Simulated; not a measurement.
# The chromium atom (septet): density functionals in def2-TZVP, part 2 of 2

Gaussian basis; def2-TZVP, all electrons in the functionals, frozen cores in the correlation of double hybrids and RPA.

## 15. wB97M-V (unrestricted)

in.yaml

```yaml
crystal:
  periodic: [false, false, false]
  atoms:
    - {symbol: Cr, position_ang: [0.000000, 0.000000, 0.000000]}
basis:
  gaussian: {orbitals: def2-TZVP}
magnetization: {spin_polarized: true, initial_magnetization: 6}
hamiltonian: {xc: {name: wB97M-V}}
output: {orbitals: {seedname: orbitals}}
```

The run is started by

```sh
dft run in.yaml --threads 1 --pin off --events-out ev --progress --plain --max-ram 2393MiB
```

Log:

```text
Functional definition: wB97M-V
  name "wB97M-V"
  cite "Mardirossian & Head-Gordon, J. Chem. Phys. 144, 214110 (2016) doi:10.1063/1.4952647"
  cite "Becke, J. Chem. Phys. 107, 8554 (1997) doi:10.1063/1.475007"
  cite "Vydrov & Van Voorhis, J. Chem. Phys. 133, 244103 (2010) doi:10.1063/1.3521275"
  # Of w^i u^j: cxij and so on, Table III.
  parameter omega = 0.3/bohr
  parameter cx = 0.15
  parameter cx01 = 1.007
  parameter cx10 = 0.259
  parameter css00 = 0.443
  parameter css04 = -1.437
  parameter css10 = -4.535
  parameter css20 = -3.390
  parameter css43 = 4.278
  parameter cos00 = 1.000
  parameter cos10 = 1.358
  parameter cos20 = 2.924
  parameter cos21 = -8.812
  parameter cos60 = -1.390
  parameter cos61 = 9.142
  parameter b = 6.0
  parameter c = 0.01
  gx(w, u) = 1 - cx + cx01*u + cx10*w
  gss(w, u) = css00 + css04*u^4 + css10*w + css20*w^2 + css43*w^4*u^3
  gos(w, u) = cos00 + cos10*w + (cos20 + cos21*u)*w^2 + (cos60 + cos61*u)*w^6
  exchange = spin_sum(e_x_unif_sr(omega)*gx(b97_w, b97_u_x)) + cx*exact_x_sr(omega) + exact_x_lr(omega)
  correlation = spin_sum(e_c_pw_mod_same_spin*gss(b97_w, b97_u_same))
      + integral(e_c_pw_mod_opposite_spin*gos(b97_w_opposite, b97_u_opposite)) + vv10(b, c)
299 factors; integrals over basis functions are off by at most 1.2e-4 eV
70 factors; integrals over basis functions are off by at most 4.9e-5 eV
mean field evaluation 1: about -28414.4555 eV, gradient 3.9e1 eV
mean field evaluation 2: about -28410.5719 eV, gradient 5.7e1 eV
mean field evaluation 4: about -28418.3773 eV, gradient 2.9e-1 eV
mean field evaluation 8: about -28418.3795 eV, gradient 2.1e-2 eV
mean field -28418.37950805 eV, -1044.3561842514 hartree, gradient 4.1e-6 eV, S^2 12.000122; 0 other end points of the search recorded, 0 dependent functions left out
reference -28418.37953800 eV, -1044.3561853522 hartree; 15, 9 occupied and 30, 36 virtual orbitals, 299 factors
Total energy: -28418.37953800 eV, -1044.3561853522 hartree
```

Run time: 1.9 s. Hardware: 1 thread of Intel Xeon 6975P-C, shared host.

From the report: ⟨S²⟩ of the determinant 12.000 (pure septet: 12.00).

## 16. HSE06 (unrestricted)

Changes to in.yaml since step 15:

```diff
@@ -7,3 +7,2 @@
 magnetization: {spin_polarized: true, initial_magnetization: 6}
-hamiltonian: {xc: {name: wB97M-V}}
-output: {orbitals: {seedname: orbitals}}
+hamiltonian: {xc: {name: HSE06}}
```

Launched as before.

Log:

```text
Functional definition: HSE06
  name "HSE06"
  cite "Heyd, Scuseria & Ernzerhof, J. Chem. Phys. 118, 8207 (2003) doi:10.1063/1.1564060"
  cite "Krukau, Vydrov, Izmaylov & Scuseria, J. Chem. Phys. 125, 224106 (2006) doi:10.1063/1.2404663"
  cite "Heyd & Scuseria, J. Chem. Phys. 120, 7274 (2004) doi:10.1063/1.1668634"
  cite "Ernzerhof & Perdew, J. Chem. Phys. 109, 3313 (1998) doi:10.1063/1.476928"
  cite "Perdew, Burke & Ernzerhof, Phys. Rev. Lett. 77, 3865 (1996) doi:10.1103/PhysRevLett.77.3865"
  parent pbe
  parameter a = 0.25
  parameter omega = 0.11/bohr
  # The whole range is PBE's own exchange, as in plane waves. The composition of these papers is wPBEh.
  exchange = pbe_x - a*pbe_x_sr(omega) + a*exact_x_sr(omega)
  correlation = pbe_c
299 factors; integrals over basis functions are off by at most 1.2e-4 eV
35 factors; integrals over basis functions are off by at most 7.8e-6 eV
mean field evaluation 1: about -28409.3480 eV, gradient 4.4e1 eV
mean field evaluation 2: about -28351.3256 eV, gradient 1.3e2 eV
mean field evaluation 4: about -28414.6106 eV, gradient 2.7e0 eV
mean field evaluation 8: about -28414.6338 eV, gradient 1.6e-2 eV
mean field -28414.63384989 eV, -1044.2185338528 hartree, gradient 1.5e-5 eV, S^2 12.000031; 0 other end points of the search recorded, 0 dependent functions left out
reference -28414.63388280 eV, -1044.2185350624 hartree; 15, 9 occupied and 30, 36 virtual orbitals, 299 factors
Total energy: -28414.63388280 eV, -1044.2185350624 hartree
```

It took 0.69 s on 1 thread of Intel Xeon 6975P-C, shared host.

From the report: ⟨S²⟩ of the determinant 12.000 (pure septet: 12.00).

## 17. B2PLYP (unrestricted)

Changes to in.yaml since step 16:

```diff
@@ -7,2 +7,3 @@
 magnetization: {spin_polarized: true, initial_magnetization: 6}
-hamiltonian: {xc: {name: HSE06}}
+hamiltonian: {xc: {name: B2PLYP}}
+correlation: {electrons: outside_noble_gas}
```

Same command.

Log:

```text
Functional definition: B2PLYP
  name "B2PLYP"
  cite "Grimme, J. Chem. Phys. 124, 034108 (2006) doi:10.1063/1.2148954"
  cite "Becke, Phys. Rev. A 38, 3098 (1988) doi:10.1103/PhysRevA.38.3098"
  cite "Lee, Yang & Parr, Phys. Rev. B 37, 785 (1988) doi:10.1103/PhysRevB.37.785"
  parameter a = 0.53
  parameter c = 0.27
  exchange = (1 - a)*b88_x + a*exact_x
  correlation = (1 - c)*lyp_c + c*(mp2_os + mp2_ss)
299 factors; integrals over basis functions are off by at most 1.2e-4 eV
mean field evaluation 1: about -28408.2075 eV, gradient 3.9e1 eV
mean field evaluation 2: about -28408.2324 eV, gradient 3.8e1 eV
mean field evaluation 4: about -28412.0097 eV, gradient 1.9e0 eV
mean field evaluation 8: about -28412.0410 eV, gradient 6.3e-2 eV
mean field evaluation 16: about -28412.0411 eV, gradient 2.9e-6 eV
mean field -28412.04107458 eV, -1044.1232511178 hartree, gradient 2.9e-6 eV, S^2 12.000139; 0 other end points of the search recorded, 0 dependent functions left out
9 core orbitals not correlated: weight in the atoms' cores, before any rotation towards them, 1.000 or more for the frozen orbitals, at most 0.000 for the correlated occupied ones
reference -28412.04118309 eV, -1044.1232551054 hartree; 6, 0 occupied and 30, 36 virtual orbitals, 299 factors
second order -2.60416662 eV of doubles, -0.00000000 eV of singles
Total energy: -28412.74430808 eV, -1044.1490944721 hartree
```

It took 0.6 s on 1 thread of Intel Xeon 6975P-C, shared host.

From the report: ⟨S²⟩ of the determinant 12.000 (pure septet: 12.00).

## 18. PBE-QIDH (unrestricted)

Changes to in.yaml since step 17:

```diff
@@ -7,3 +7,3 @@
 magnetization: {spin_polarized: true, initial_magnetization: 6}
-hamiltonian: {xc: {name: B2PLYP}}
+hamiltonian: {xc: {name: PBE-QIDH}}
 correlation: {electrons: outside_noble_gas}
```

Launched as before.

Log:

```text
Functional definition: PBE-QIDH
  name "PBE-QIDH"
  cite "Brémond, Sancho-García, Pérez-Jiménez & Adamo, J. Chem. Phys. 141, 031101 (2014) doi:10.1063/1.4890314"
  cite "Perdew, Burke & Ernzerhof, Phys. Rev. Lett. 77, 3865 (1996) doi:10.1103/PhysRevLett.77.3865"
  parameter a = 3^(-1/3)
  parameter c = 1/3
  exchange = (1 - a)*pbe_x + a*exact_x
  correlation = (1 - c)*pbe_c + c*(mp2_os + mp2_ss)
299 factors; integrals over basis functions are off by at most 1.2e-4 eV
mean field evaluation 1: about -28404.1012 eV, gradient 3.6e1 eV
mean field evaluation 2: about -28404.1273 eV, gradient 3.6e1 eV
mean field evaluation 4: about -28407.3449 eV, gradient 1.1e0 eV
mean field evaluation 8: about -28407.3715 eV, gradient 2.5e-3 eV
mean field evaluation 16: about -28407.3715 eV, gradient 1.2e-6 eV
mean field -28407.37153253 eV, -1043.9516486125 hartree, gradient 1.2e-6 eV, S^2 12.000029; 0 other end points of the search recorded, 0 dependent functions left out
9 core orbitals not correlated: weight in the atoms' cores, before any rotation towards them, 1.000 or more for the frozen orbitals, at most 0.000 for the correlated occupied ones
reference -28407.37154264 eV, -1043.9516489841 hartree; 6, 0 occupied and 30, 36 virtual orbitals, 299 factors
second order -2.35971833 eV of doubles, -0.00000000 eV of singles
Total energy: -28408.15811542 eV, -1043.9805550005 hartree
```

Wall time 0.6 s (1 thread of Intel Xeon 6975P-C, shared host).

From the report: ⟨S²⟩ of the determinant 12.000 (pure septet: 12.00).

## 19. RPA-PBE

in.yaml

```yaml
crystal:
  periodic: [false, false, false]
  atoms:
    - {symbol: Cr, position_ang: [0.000000, 0.000000, 0.000000]}
basis:
  gaussian: {orbitals: def2-TZVP}
magnetization: {spin_polarized: true, initial_magnetization: 6}
hamiltonian: {xc: {name: PBE}}
correlation: {method: rpa, electrons: outside_noble_gas}
```

Launched as before.

Log:

```text
Functional definition: PBE
  name "PBE"
  cite "Perdew, Burke & Ernzerhof, Phys. Rev. Lett. 77, 3865 (1996) doi:10.1103/PhysRevLett.77.3865"
  parent pbe
  parameter kappa = 0.804
  parameter beta = 0.06672455060314922
  exchange = pbe_x(kappa = kappa, mu = beta*pi^2/3)
  correlation = pbe_c(beta = beta)
299 factors; integrals over basis functions are off by at most 1.2e-4 eV
mean field evaluation 1: about -28407.5328 eV, gradient 4.8e1 eV
mean field evaluation 2: about -28407.5327 eV, gradient 4.8e1 eV
mean field evaluation 4: about -28413.0583 eV, gradient 1.5e1 eV
mean field evaluation 8: about -28414.0811 eV, gradient 1.3e-1 eV
mean field evaluation 16: about -28399.8204 eV, gradient 1.2e1 eV
mean field evaluation 32: about -28401.0516 eV, gradient 8.6e0 eV
mean field -28414.08123128 eV, -1044.1982254934 hartree, gradient 7.6e-6 eV, S^2 12.000061; 0 other end points of the search recorded, 0 dependent functions left out
9 core orbitals not correlated: weight in the atoms' cores, before any rotation towards them, 1.000 or more for the frozen orbitals, at most 0.000 for the correlated occupied ones
reference -28390.08816669 eV, -1043.3164966331 hartree; 6, 0 occupied and 30, 36 virtual orbitals, 299 factors
Total energy: -28394.65104302 eV, -1043.4841792452 hartree
```

It took 0.57 s on 1 thread of Intel Xeon 6975P-C, shared host.

From the report: ⟨S²⟩ of the determinant 12.000 (pure septet: 12.00).

## 20. Side by side

```
functional  energy (eV)    ⟨S²⟩    time
     SPW92  -28358.8091  12.000  0.21 s
       PBE  -28414.0813  12.000  0.33 s
      BLYP  -28421.3076  12.000  0.42 s
    revPBE  -28417.7849  12.000  0.33 s
    r2SCAN  -28419.9385  12.000  0.87 s
    B97M-V  -28413.9492  12.000   1.3 s
      PBE0  -28414.8255  12.000  0.54 s
     B3LYP  -28420.9253  12.000  0.51 s
   r2SCANh  -28419.6902  12.000  0.96 s
   r2SCAN0  -28419.3353  12.000     1 s
     BHLYP  -28419.5619  12.000  0.63 s
 CAM-B3LYP  -28421.4927  12.000  0.54 s
   wB97X-V  -28416.1677  12.000   1.7 s
   wB97M-V  -28418.3795  12.000   1.9 s
     HSE06  -28414.6339  12.000  0.69 s
    B2PLYP  -28412.7443  12.000   0.6 s
  PBE-QIDH  -28408.1581  12.000   0.6 s
   RPA-PBE  -28394.6510  12.000  0.57 s
```

Orbital levels of the runs that wrote orbitals: PBE HOMO -3.83, LUMO -1.34 eV; PBE0 HOMO -4.86, LUMO -0.63 eV; wB97M-V HOMO -6.52, LUMO 2.13 eV.

## 21. Outcome

The summary covers parts 1 to 2.

| quantity | value |
| --- | --- |
| spread of total energies | 62.7 eV |
| quickest, slowest | SPW92 0.21 s, wB97M-V 1.9 s |

What this shows: Total energies of different functionals can't be ranked; only differences within one functional count. These atomic energies are the zero for atomisation energies at the same level.
